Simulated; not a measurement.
# Zr2Fe: a trial structure relaxed, part 2 of 3

Where does Zr2Fe go from the start given, structure reported for this formula (I4/mcm, No. 140)?

DFT PBE, scalar-relativistic, plane waves, PAW. Earlier steps stand in the parts before.

## (3) Relaxing cell and atoms

The input, input.yaml:

```yaml
crystal:
  lattice:
    - [-3.1925, 3.1925, 2.798]
    - [3.1925, -3.1925, 2.798]
    - [3.1925, 3.1925, -2.798]
  atoms:
    - { symbol: Zr, position: [0.6728, 0.1728, 0.8456] }
    - { symbol: Zr, position: [0.1728, 0.3272, 0.5] }
    - { symbol: Zr, position: [0.3272, 0.8272, 0.1544] }
    - { symbol: Zr, position: [0.8272, 0.6728, 0.5] }
    - { symbol: Fe, position: [0.25, 0.25, 0.0] }
    - { symbol: Fe, position: [0.75, 0.75, 0.0] }
basis:
  ecutwfc: 420
kpoints:
  mp_grid: { grid: [10, 10, 10] }
hamiltonian:
  xc: pbe
scf:
  occupations: { method: gaussian, width: 0.1 }
output:
  forces: true
  stress: true
  eigenvalues: true
relax:
  adjacent_minimum: "off"
  f_tol: 0.01
  max_steps: 80
  cell: { stress_tol: 0.05 }
```

Started as:

```sh
$ dft run input.yaml --threads 1 --pin off --max-ram 2560MiB --backend cpu --events-out ev --progress --plain --runs-dir out
```

Log:

```text
Warning: RAYON_NUM_THREADS=1 ignored (pool sized by the plan → 1); use --threads N
Engine: dft, aarch64-unknown-linux-gnu
Pseudopotentials: kind: paw
Pseudopotential: Zr, paw, valence charge 12, recommended cutoff 420 eV (normal), Zr.paw
Pseudopotential: Fe, paw, valence charge 16, recommended cutoff 420 eV (normal), Fe.paw
Functional definition: PBE
  parameter kappa = 0.804
  parameter beta = 0.06672455060314922
  exchange = pbe_x(kappa = kappa, mu = beta*pi^2/3)
  correlation = pbe_c(beta = beta)
Crystal: 6 atoms, lattice volume = 114.069 Å³
Basis set: ecut = 420 eV, 2217 PW (Γ), exchange–correlation on 72×72×72 points (8 copies of the dense FFT grid, shifted against one another)
Bands: 48, of which v1, the nominal top of the filled ones, is band 40 counted from 1 (39 counted from 0)
Symmetry: 16 space group operations
Space group: I4/mcm (ITA 140), of the structure as read, at distance tolerance 4.8e-5 Å
k-points: 102 of 1000
Non-local potential: Zr, projectors of the file, l = 0: 3, l = 1: 2, l = 2: 2, l = 3: 2
Non-local potential: Fe, projectors of the file, l = 0: 3, l = 1: 2, l = 2: 3, l = 3: 1
PAW form: soft (Blöchl's): semilocal exchange-correlation on the pseudo side does not see the compensation charge
PAW one-centre angular grid: Zr, 590 points (default); XC on 64 Gauss nodes
PAW one-centre angular grid: Fe, 590 points (default); XC on 64 Gauss nodes
Initial density: superposition of atomic densities (neutral atoms: chi_scale 0, normalization atom), corrected by the library's trained network
Initial wavefunctions: pseudopotential atomic-orbital guess
Functional: x = pbe(κ = 0.804, μ = 0.2195149727645171), c = pbe(β = 0.06672455060314922)
SCF iter   1: F=—  HF=-25697.131598 eV  |F-HF|=—  |Δ(HF+E_count)|=         —  Δρ=6.22e-3  dr2=2.69e-2  ethr=1.77e-3  ⟨swp⟩=4.7  Hψ=16031  notcnv=0
preconditioner: auto → Kerker (q_TF=auto, 2.572 Å⁻¹)  [metal: Δε(μ)=0.004 eV  Ē_g=2.789 eV  σ=0.100 eV  W_gap=0.02  n_scr=34 (ndim 8)  ℏωp=19.7 eV  f_vac=0.000  D(μ)=8.20/eV (n_scr^D=86)]
SCF iter   2: F=—  HF=-25697.130904 eV  |F-HF|=—  |Δ(HF+E_count)|=   6.93e-4  Δρ=3.70e-3  dr2=1.14e-2  ethr=3.36e-5  ⟨swp⟩=1.8  Hψ=5943  notcnv=0
SCF iter   3: F=—  HF=-25697.130512 eV  |F-HF|=—  |Δ(HF+E_count)|=   3.93e-4  Δρ=1.31e-3  dr2=1.57e-3  ethr=1.43e-5  ⟨swp⟩=2.1  Hψ=5666  notcnv=0
SCF iter   4: F=—  HF=-25697.130417 eV  |F-HF|=—  |Δ(HF+E_count)|=   9.53e-5  Δρ=5.01e-4  dr2=2.88e-4  ethr=1.96e-6  ⟨swp⟩=1.1  Hψ=4776  notcnv=0
SCF iter   5: F=—  HF=-25697.130396 eV  |F-HF|=—  |Δ(HF+E_count)|=   2.00e-5  Δρ=8.19e-5  dr2=6.23e-6  ethr=3.60e-7  ⟨swp⟩=2.3  Hψ=6482  notcnv=0
SCF iter   6: F=—  HF=-25697.130390 eV  |F-HF|=—  |Δ(HF+E_count)|=   6.18e-6  Δρ=3.68e-5  dr2=1.40e-6  ethr=7.79e-9  ⟨swp⟩=2.0  Hψ=5498  notcnv=0
SCF iter   7: F=-25697.130390 eV  HF=-25697.130390 eV  |F-HF|=6.10e-8  |Δ(HF+E_count)|=   1.70e-8  Δρ=7.63e-6  dr2=5.67e-8  ethr=1.25e-10  ⟨swp⟩=6.6  Hψ=19661  notcnv=0
SCF 1 converged in 7 iterations: F = -25697.130390 eV  dr2 = 5.67e-8
relax step   1: F+E_penalty+E_count = -25697.13039021 eV  Δ(F+E_penalty+E_count) = +0.000e0 eV  max|allowed force component| = 2.921e-1 eV/Å  Δτ_max = 0.0000 Å  P = -3.072 GPa  Ω = 114.069 Å³  (7 SCF iters, dr2 threshold 1.00e-7 eV, accepted)
Crystal: 6 atoms, lattice volume = 111.000 Å³
Basis set: ecut = 420 eV, 2145 PW (Γ), exchange–correlation on 72×72×72 points (8 copies of the dense FFT grid, shifted against one another)
Initial density: handed on by an earlier stage of this run
Initial wavefunctions: those handed on with the density
iter 1 solved again at ethr=2.28e-3 eV; its pass at ethr=3.10e-3 eV (dr2=1.83e0 eV) is discarded
SCF iter   1: F=—  HF=-25697.088717 eV  |F-HF|=—  |Δ(HF+E_count)|=         —  Δρ=3.06e-2  dr2=1.80e0  ethr=2.28e-3  ⟨swp⟩=1.0  Hψ=24717  notcnv=0
preconditioner: auto → Kerker (q_TF=auto, 2.583 Å⁻¹)  [metal: Δε(μ)=0.004 eV  Ē_g=3.071 eV  σ=0.100 eV  W_gap=0.02  n_scr=34 (ndim 8)  ℏωp=19.9 eV  f_vac=0.000  D(μ)=4.47/eV (n_scr^D=42)]
SCF iter   2: F=—  HF=-25696.990931 eV  |F-HF|=—  |Δ(HF+E_count)|=   9.78e-2  Δρ=1.39e-2  dr2=4.70e-1  ethr=2.24e-3  ⟨swp⟩=2.0  Hψ=5147  notcnv=0
SCF iter   3: F=—  HF=-25696.939030 eV  |F-HF|=—  |Δ(HF+E_count)|=   5.19e-2  Δρ=2.60e-3  dr2=1.74e-2  ethr=5.88e-4  ⟨swp⟩=2.0  Hψ=5752  notcnv=0  defer=1
SCF iter   4: F=—  HF=-25696.936825 eV  |F-HF|=—  |Δ(HF+E_count)|=   2.20e-3  Δρ=1.64e-3  dr2=3.38e-3  ethr=2.17e-5  ⟨swp⟩=1.9  Hψ=5614  notcnv=0  defer=2
SCF iter   5: F=—  HF=-25696.936484 eV  |F-HF|=—  |Δ(HF+E_count)|=   3.41e-4  Δρ=4.24e-4  dr2=2.91e-4  ethr=4.22e-6  ⟨swp⟩=2.0  Hψ=5721  notcnv=0  defer=2
SCF iter   6: F=—  HF=-25696.936445 eV  |F-HF|=—  |Δ(HF+E_count)|=   3.90e-5  Δρ=1.41e-4  dr2=2.24e-5  ethr=3.64e-7  ⟨swp⟩=1.3  Hψ=4971  notcnv=0  defer=2
SCF iter   7: F=—  HF=-25696.936442 eV  |F-HF|=—  |Δ(HF+E_count)|=   2.99e-6  Δρ=6.14e-5  dr2=5.59e-6  ethr=2.80e-8  ⟨swp⟩=2.0  Hψ=5619  notcnv=0  defer=2
SCF iter   8: F=-25696.936442 eV  HF=-25696.936442 eV  |F-HF|=2.22e-7  |Δ(HF+E_count)|=   5.80e-7  Δρ=1.57e-5  dr2=2.82e-7  ethr=7.50e-10  ⟨swp⟩=4.6  Hψ=18915  notcnv=0
the search or the solves at the SCF's close seem to have found levels that the self-consistency loop had missed (the run counts 1). By its estimate they hold under 1e-12 electrons; where the run keeps them, the occupations were computed again with them
SCF 2 converged in 8 iterations: F = -25696.936442 eV  dr2 = 2.82e-7
relax step   2: F+E_penalty+E_count = -25696.93644154 eV  Δ(F+E_penalty+E_count) = +1.939e-1 eV  max|allowed force component| = 7.522e-1 eV/Å  Δτ_max = 0.1946 Å  P = +3.895 GPa  Ω = 111.000 Å³  energy of the carried Pulay correction = +6.674e-4 eV  (8 SCF iters, dr2 threshold 6.00e-7 eV, rejected (line search))
Crystal: 6 atoms, lattice volume = 112.016 Å³
Basis set: ecut = 420 eV, 2177 PW (Γ), exchange–correlation on 72×72×72 points (8 copies of the dense FFT grid, shifted against one another)
iter 1 solved again at ethr=9.39e-4 eV; its pass at ethr=3.10e-3 eV (dr2=7.51e-1 eV) is discarded
SCF iter   1: F=—  HF=-25697.305237 eV  |F-HF|=—  |Δ(HF+E_count)|=         —  Δρ=2.13e-2  dr2=8.61e-1  ethr=9.39e-4  ⟨swp⟩=1.0  Hψ=21883  notcnv=0
eigensolver tolerance schedule calibrated: the retry pair's looser diagonalisation under-reported the residual by θ = 0.13 (0.25/decade); ethr = c·dr2/N_el runs at the constant in force after the calibration composes with the one it found (an armed cap, an earlier calibration), c = 1.7e-2
preconditioner: auto → Kerker (q_TF=auto, 2.579 Å⁻¹)  [metal: Δε(μ)=0.021 eV  Ē_g=2.872 eV  σ=0.100 eV  W_gap=0.12  n_scr=34 (ndim 8)  ℏωp=19.8 eV  f_vac=0.000  D(μ)=6.70/eV (n_scr^D=70)]
SCF iter   2: F=—  HF=-25697.265932 eV  |F-HF|=—  |Δ(HF+E_count)|=   3.93e-2  Δρ=9.95e-3  dr2=2.26e-1  ethr=1.78e-4  ⟨swp⟩=1.5  Hψ=4989  notcnv=0
SCF iter   3: F=—  HF=-25697.246596 eV  |F-HF|=—  |Δ(HF+E_count)|=   1.93e-2  Δρ=1.38e-3  dr2=4.71e-3  ethr=4.67e-5  ⟨swp⟩=2.0  Hψ=6542  notcnv=0
SCF iter   4: F=—  HF=-25697.246125 eV  |F-HF|=—  |Δ(HF+E_count)|=   4.71e-4  Δρ=5.31e-4  dr2=3.21e-4  ethr=9.74e-7  ⟨swp⟩=2.0  Hψ=6846  notcnv=0
SCF iter   5: F=—  HF=-25697.246086 eV  |F-HF|=—  |Δ(HF+E_count)|=   3.85e-5  Δρ=7.06e-5  dr2=6.36e-6  ethr=6.63e-8  ⟨swp⟩=2.0  Hψ=7303  notcnv=0
SCF iter   6: F=—  HF=-25697.246083 eV  |F-HF|=—  |Δ(HF+E_count)|=   3.84e-6  Δρ=4.67e-5  dr2=1.80e-6  ethr=1.31e-9  ⟨swp⟩=2.0  Hψ=9008  notcnv=0
SCF iter   7: F=—  HF=-25697.246082 eV  |F-HF|=—  |Δ(HF+E_count)|=   3.10e-7  Δρ=1.90e-5  dr2=3.09e-7  ethr=3.71e-10  ⟨swp⟩=2.0  Hψ=9005  notcnv=0
SCF iter   8: F=—  HF=-25697.246082 eV  |F-HF|=—  |Δ(HF+E_count)|=   2.00e-8  Δρ=5.06e-6  dr2=3.53e-8  ethr=6.39e-11  ⟨swp⟩=2.0  Hψ=8984  notcnv=0
SCF iter   9: F=—  HF=-25697.246082 eV  |F-HF|=—  |Δ(HF+E_count)|=   1.83e-9  Δρ=7.99e-7  dr2=7.54e-10  ethr=7.28e-12  ⟨swp⟩=2.0  Hψ=6592  notcnv=0
SCF iter  10: F=-25697.246082 eV  HF=-25697.246082 eV  |F-HF|=3.27e-11  |Δ(HF+E_count)|=  1.46e-11  Δρ=2.17e-7  dr2=5.44e-11  ethr=1.00e-12  ⟨swp⟩=4.1  Hψ=17739  notcnv=0
SCF 3 converged in 10 iterations: F = -25697.246082 eV  dr2 = 5.44e-11
relax step   3: F+E_penalty+E_count = -25697.24608218 eV  Δ(F+E_penalty+E_count) = -1.157e-1 eV  max|allowed force component| = 4.844e-3 eV/Å  Δτ_max = 0.0621 Å  P = +0.167 GPa  Ω = 112.016 Å³  energy of the carried Pulay correction = +4.445e-4 eV  (10 SCF iters, accepted)
Crystal: 6 atoms, lattice volume = 112.208 Å³
iter 1 solved again at ethr=1.69e-7 eV; its pass at ethr=3.10e-3 eV (dr2=1.35e-4 eV) is discarded
SCF iter   1: F=—  HF=-25697.246119 eV  |F-HF|=—  |Δ(HF+E_count)|=         —  Δρ=3.46e-4  dr2=1.22e-4  ethr=1.69e-7  ⟨swp⟩=2.0  Hψ=21965  notcnv=0
preconditioner: auto → Kerker (q_TF=auto, 2.579 Å⁻¹)  [metal: Δε(μ)=0.004 eV  Ē_g=2.898 eV  σ=0.100 eV  W_gap=0.02  n_scr=34 (ndim 8)  ℏωp=19.8 eV  f_vac=0.000  D(μ)=6.16/eV (n_scr^D=54)]
SCF iter   2: F=—  HF=-25697.246122 eV  |F-HF|=—  |Δ(HF+E_count)|=   2.79e-6  Δρ=1.05e-4  dr2=1.07e-5  ethr=1.52e-7  ⟨swp⟩=1.0  Hψ=4898  notcnv=0
SCF iter   3: F=—  HF=-25697.246107 eV  |F-HF|=—  |Δ(HF+E_count)|=   1.50e-5  Δρ=2.05e-5  dr2=6.92e-7  ethr=1.34e-8  ⟨swp⟩=2.0  Hψ=5564  notcnv=0
SCF iter   4: F=—  HF=-25697.246107 eV  |F-HF|=—  |Δ(HF+E_count)|=   4.28e-8  Δρ=9.59e-6  dr2=1.56e-7  ethr=8.65e-10  ⟨swp⟩=2.0  Hψ=6227  notcnv=0
iter 5 did not close the SCF: its close was put off for the readings that it lacked (scf_convergence_deferred on its scf_iter line)
SCF iter   5: F=-25697.246107 eV  HF=-25697.246107 eV  |F-HF|=4.71e-9  |Δ(HF+E_count)|=   8.21e-9  Δρ=2.89e-6  dr2=8.71e-9  ethr=1.94e-10  ⟨swp⟩=1.4  Hψ=4973  notcnv=0
SCF iter   6: F=-25697.246107 eV  HF=-25697.246107 eV  |F-HF|=5.09e-11  |Δ(HF+E_count)|=  3.71e-10  Δρ=3.77e-7  dr2=1.55e-10  ethr=1.09e-11  ⟨swp⟩=2.0  Hψ=14275  notcnv=0
SCF 4 converged in 6 iterations: F = -25697.246107 eV  dr2 = 1.55e-10
relax step   4: F+E_penalty+E_count = -25697.24610704 eV  Δ(F+E_penalty+E_count) = -2.486e-5 eV  max|allowed force component| = 2.068e-3 eV/Å  Δτ_max = 0.0000 Å  P = -0.055 GPa  Ω = 112.208 Å³  energy of the carried Pulay correction = +4.025e-4 eV  (6 SCF iters, dr2 threshold 7.68e-8 eV, accepted)
Crystal: 6 atoms, lattice volume = 112.153 Å³
iter 1 solved again at ethr=7.68e-8 eV; its pass at ethr=3.10e-3 eV (dr2=6.15e-5 eV) is discarded
SCF iter   1: F=—  HF=-25697.246136 eV  |F-HF|=—  |Δ(HF+E_count)|=         —  Δρ=2.00e-4  dr2=5.71e-5  ethr=7.68e-8  ⟨swp⟩=1.9  Hψ=17681  notcnv=0
preconditioner: auto → Kerker (q_TF=auto, 2.579 Å⁻¹)  [metal: Δε(μ)=0.005 eV  Ē_g=2.899 eV  σ=0.100 eV  W_gap=0.03  n_scr=34 (ndim 8)  ℏωp=19.8 eV  f_vac=0.000  D(μ)=6.17/eV (n_scr^D=54)]
SCF iter   2: F=—  HF=-25697.246133 eV  |F-HF|=—  |Δ(HF+E_count)|=   3.12e-6  Δρ=7.62e-5  dr2=9.63e-6  ethr=7.14e-8  ⟨swp⟩=1.0  Hψ=4896  notcnv=0
SCF iter   3: F=—  HF=-25697.246131 eV  |F-HF|=—  |Δ(HF+E_count)|=   1.80e-6  Δρ=7.67e-6  dr2=1.04e-7  ethr=1.20e-8  ⟨swp⟩=1.0  Hψ=4899  notcnv=0
iter 4 did not close the SCF: its close was put off for the readings that it lacked (scf_convergence_deferred on its scf_iter line)
SCF iter   4: F=-25697.246131 eV  HF=-25697.246131 eV  |F-HF|=2.85e-9  |Δ(HF+E_count)|=   8.59e-9  Δρ=2.12e-6  dr2=4.31e-9  ethr=1.30e-10  ⟨swp⟩=2.0  Hψ=6467  notcnv=0
iter 5 did not close the SCF: its close was put off for the readings that it lacked (scf_convergence_deferred on its scf_iter line)
SCF iter   5: F=-25697.246131 eV  HF=-25697.246131 eV  |F-HF|=2.29e-10  |Δ(HF+E_count)|=  8.26e-10  Δρ=8.78e-7  dr2=4.56e-10  ethr=5.38e-12  ⟨swp⟩=2.0  Hψ=8672  notcnv=0
SCF iter   6: F=-25697.246131 eV  HF=-25697.246131 eV  |F-HF|=1.24e-10  |Δ(HF+E_count)|=  5.82e-11  Δρ=3.85e-7  dr2=1.92e-10  ethr=1.00e-12  ⟨swp⟩=2.0  Hψ=14426  notcnv=0
SCF 5 converged in 6 iterations: F = -25697.246131 eV  dr2 = 1.92e-10
relax step   5: F+E_penalty+E_count = -25697.24613119 eV  Δ(F+E_penalty+E_count) = -2.415e-5 eV  max|allowed force component| = 9.222e-4 eV/Å  Δτ_max = 0.0006 Å  P = -0.000 GPa  Ω = 112.153 Å³  energy of the carried Pulay correction = +4.146e-4 eV  (6 SCF iters, dr2 threshold 1.04e-8 eV, accepted)
Initial wavefunctions: pseudopotential atomic-orbital guess (no wavefunctions were taken with the density)
iter 1 solved again at ethr=1.06e-6 eV; its pass at ethr=3.10e-3 eV (dr2=8.51e-4 eV) is discarded
SCF iter   1: F=—  HF=-25697.245478 eV  |F-HF|=—  |Δ(HF+E_count)|=         —  Δρ=3.57e-4  dr2=3.17e-6  ethr=1.06e-6  ⟨swp⟩=3.0  Hψ=27012  notcnv=0
eigensolver tolerance schedule: the retry pair's looser diagonalisation over-reported the residual by 267.31 of it (diagonalisation noise at 0.10 of the residual, at the tolerance the schedule requests for it); recorded, not acted on — ethr = c·dr2/N_el stays at c = 1.0e-1
SCF iter   2: F=—  HF=-25697.245743 eV  |F-HF|=—  |Δ(HF+E_count)|=   2.65e-4  Δρ=1.81e-4  dr2=8.39e-7  ethr=3.96e-9  ⟨swp⟩=2.0  Hψ=7024  notcnv=0
SCF iter   3: F=—  HF=-25697.245836 eV  |F-HF|=—  |Δ(HF+E_count)|=   9.32e-5  Δρ=3.43e-6  dr2=1.27e-8  ethr=1.05e-9  ⟨swp⟩=1.0  Hψ=4899  notcnv=0
SCF iter   4: F=—  HF=-25697.245836 eV  |F-HF|=—  |Δ(HF+E_count)|=   3.90e-9  Δρ=1.38e-6  dr2=2.60e-9  ethr=1.59e-11  ⟨swp⟩=1.6  Hψ=5489  notcnv=0
iter 5 did not close the SCF: its close was put off for the readings that it lacked (scf_convergence_deferred on its scf_iter line)
SCF iter   5: F=-25697.245836 eV  HF=-25697.245836 eV  |F-HF|=2.55e-11  |Δ(HF+E_count)|=  4.00e-11  Δρ=1.55e-7  dr2=2.02e-11  ethr=3.25e-12  ⟨swp⟩=1.0  Hψ=4897  notcnv=0
SCF iter   6: F=-25697.245836 eV  HF=-25697.245836 eV  |F-HF|=1.09e-11  |Δ(HF+E_count)|=  3.64e-12  Δρ=5.79e-8  dr2=2.75e-12  ethr=1.00e-12  ⟨swp⟩=3.0  Hψ=16542  notcnv=0
SCF 6 converged in 6 iterations: F = -25697.245836 eV  dr2 = 2.75e-12
relax step   6: F+E_penalty+E_count = -25697.24583602 eV  Δ(F+E_penalty+E_count) = +2.952e-4 eV  max|allowed force component| = 9.058e-4 eV/Å  Δτ_max = 0.0000 Å  P = +0.002 GPa  Ω = 112.153 Å³  stress off target by 9.83e-3 GPa  SCF on the basis re-selected at this cell (its energy is not comparable with the rows above)  (6 SCF iters)
basis re-selected at this cell: Δ(F+E_penalty+E_count) = +2.952e-4 eV, ΔP = +0.002 GPa vs the last step (what re-selecting the basis moved, of the pressure what is left beyond the Pulay correction that the steps carried, after the strain that the cell walked since its last selection, with what the two solves' SCF thresholds leave and, on support functions, any second-order correction that the steps lacked; it is no measure of the basis error at this ecutwfc). This SCF's stress stands 9.83e-3 GPa from its target on what of the cell is left free (relax.cell.stress_tol is 5.00e-2 GPa) and its largest allowed force component is 9.06e-4 eV/Å (relax.f_tol is 1.00e-2 eV/Å): within both
SCF converged after 6 iterations
Free energy (F): -25697.245836 eV
Harris-Foulkes:  -25697.245836 eV  (|F-HF|=1.09e-11)
Internal energy: -25697.214998 eV  (E = F + TS)
E sigma→0 (E₀):  -25697.230417 eV
Entropy (-TS):   -0.030838 eV (-5.140 meV/atom)
Fermi energy:    15.174220 eV
--- Per-component energies (eV) ---
  E_band       = -839.392354
  E_kinetic    = 2046.877563
  E_local      = -8167.165070  (includes V_loc(G=0)·N_el)
  E_nonlocal   = 750.778174
  E_hartree    = 3261.010313
  E_xc         = -885.567701
  E_vxc        = -1071.525280  (∫ρ·V_xc dr)
  E_paw        = -14547.894913  (= ΣΔE_a)
  E_vpaw       = -920.380154  (= ΣTr[D̂ρ^β])
  E_aug_tail   = 0.001695  (compensation charges beyond the density's cutoff)
  E_ewald      = -8155.255060
  E_smearing   = -0.030838  (= −TS)
  E_closure    = -0.000000  (closes the sum)
  Σ components = -25697.245836   (vs F -25697.245836, Δ=0.00e0)
--- Forces (eV/Å), atoms counted from 1 ---
  atom   1  Zr     0.00090577     0.00090577    -0.00000000
  atom   2  Zr    -0.00090577     0.00090577     0.00000000
  atom   3  Zr    -0.00090577    -0.00090577     0.00000000
  atom   4  Zr     0.00090577    -0.00090577     0.00000000
  atom   5  Fe    -0.00000000     0.00000000     0.00000000
  atom   6  Fe    -0.00000000    -0.00000000     0.00000000
  max |Σ_I F_I| component: 1.04e-16 eV/Å
--- Stress (GPa, compression-positive) ---
       -0.002333       0.000000      -0.000000
        0.000000      -0.002333      -0.000000
        0.000000       0.000000       0.009834
  P = ⅓ Tr σ = 0.0017 GPa (0.017 kbar)
--- Band table (eV; the first three rows and the last of 102) ---
  k-point 0: bands = ["-71.2443", "-71.2396", "-37.3643", "-37.3643", "-37.3580", "-37.3580", "-37.2867", "-37.2257", "-33.2786", "-33.1786", "-33.1381", "-33.1381", "-11.6501", "-11.5056", "-11.5056", "-11.4447", "-11.4447", "-11.3582", "-11.2927", "-11.0532", "-10.9917", "-10.9809", "-10.9809", "-10.9671", "9.0579", "11.7697", "11.9974", "12.6443", "12.6443", "12.7590", "13.2910", "13.6808", "13.6928", "14.2102", "14.2528", "14.2528", "14.9347", "14.9347", "15.3845", "16.0124", "16.0124", "16.2025", "16.2240", "16.2258", "16.2258", "16.2259", "16.6758", "16.8314"]
  k-point 1: bands = ["-71.2443", "-71.2396", "-37.3647", "-37.3643", "-37.3580", "-37.3580", "-37.2869", "-37.2257", "-33.2750", "-33.1799", "-33.1399", "-33.1379", "-11.6416", "-11.5102", "-11.5068", "-11.4570", "-11.4428", "-11.3426", "-11.2688", "-11.0481", "-11.0232", "-11.0048", "-10.9680", "-10.9674", "9.1653", "11.8231", "11.9474", "12.7042", "12.7167", "12.8003", "13.2499", "13.5525", "13.6777", "14.2460", "14.2708", "14.3223", "14.8434", "15.1049", "15.3078", "15.7561", "15.8865", "15.9976", "16.0291", "16.1975", "16.2639", "16.4742", "16.6816", "16.9933"]
  k-point 2: bands = ["-71.2443", "-71.2396", "-37.3656", "-37.3642", "-37.3580", "-37.3579", "-37.2872", "-37.2257", "-33.2649", "-33.1834", "-33.1450", "-33.1374", "-11.6150", "-11.5218", "-11.5100", "-11.4755", "-11.4314", "-11.3039", "-11.2202", "-11.0748", "-11.0715", "-11.0350", "-10.9693", "-10.9686", "9.4760", "11.8738", "11.9710", "12.8496", "12.8544", "12.9276", "13.1009", "13.3107", "13.6775", "14.2986", "14.3182", "14.5120", "14.6526", "15.0810", "15.2450", "15.4706", "15.5989", "15.7465", "15.9674", "16.0026", "16.3030", "16.4557", "16.7198", "17.3331"]
  k-point 101: bands = ["-71.2443", "-71.2396", "-37.3677", "-37.3677", "-37.3576", "-37.3576", "-37.2895", "-37.2256", "-33.1963", "-33.1963", "-33.1906", "-33.1340", "-11.6878", "-11.6721", "-11.5315", "-11.4060", "-11.3901", "-11.3901", "-11.1848", "-11.0147", "-11.0147", "-11.0040", "-10.9799", "-10.9799", "12.2386", "12.2777", "12.3577", "12.3577", "12.7768", "13.5510", "13.6319", "13.6366", "13.6366", "13.7125", "13.8422", "13.8988", "13.8988", "14.3871", "14.5974", "15.2295", "15.2295", "15.4772", "15.6595", "16.5161", "16.5161", "16.8386", "17.1527", "17.2942"]
--- Relaxed structure (5 steps of the walk, 4 accepted, 1 SCFs on fresh bases) ---
  F+E_penalty+E_count = -25697.24583602 eV   max|allowed force component| = 9.058e-4 eV/Å   (the final SCF, on the basis selected at the relaxed cell)
  cell:  # Å, volume = 112.1527 Å³
    - [-3.1276236165225595, 3.1276236165225595, 2.866294283844714]
    - [3.1276236165225595, -3.1276236165225595, 2.866294283844714]
    - [3.1276236165225595, 3.1276236165225595, -2.866294283844714]
  atoms:
    - { symbol: Zr, position: [0.6796144885453637, 0.17961448854536374, 0.8592289770907275] }
    - { symbol: Zr, position: [0.17961448854536377, 0.3203855114546363, 0.5] }
    - { symbol: Zr, position: [0.32038551145463623, 0.8203855114546363, 0.1407710229092725] }
    - { symbol: Zr, position: [0.8203855114546363, 0.6796144885453637, 0.5] }
    - { symbol: Fe, position: [0.25, 0.25, -3.621613071267407e-19] }
    - { symbol: Fe, position: [0.7500000000000001, 0.7500000000000001, -3.6216130712674073e-19] }
```

It took 4 min on 1 thread of Arm Neoverse V1, shared host; peak memory 0.67 GiB.

Step by step:

| step | energy from step 1 (eV/cell) | largest force component (eV/Å) | pressure (GPa) | volume (Å³) |
| --- | --- | --- | --- | --- |
| 1 | 0.0000 | 0.2921 | -3.07 | 114.07 |
| 2 | 0.1939 | 0.7522 | 3.90 | 111.00 |
| 3 | -0.1157 | 0.0048 | 0.17 | 112.02 |
| 4 | -0.1157 | 0.0021 | -0.06 | 112.21 |
| 5 | -0.1157 | 0.0009 | 0.00 | 112.15 |
| 6 | -0.1154 | 0.0009 | 0.00 | 112.15 |

Step 1 is the start. Step 6 repeats the geometry before it on a plane-wave basis chosen anew for that cell, so its energy need not be comparable with the rows above. Step 2 was tried and not accepted.

Lengths and angles in the start's conventional setting:

|  | before | after | change |
| --- | --- | --- | --- |
| a (Å) | 6.385 | 6.255 | -2.0 % |
| b (Å) | 6.385 | 6.255 | -2.0 % |
| c (Å) | 5.596 | 5.733 | +2.4 % |
| volume (Å³/atom) | 19.01 | 18.69 | -1.7 % |
| shortest distance (Å) | 2.746 | 2.708 | -1.4 % |
| space group (0.01 Å) | I4/mcm | I4/mcm | same |

Forces and stress were held to the start's 16 operations: a distortion of lower symmetry was not tested.

(Continued in part 3 of 3.)
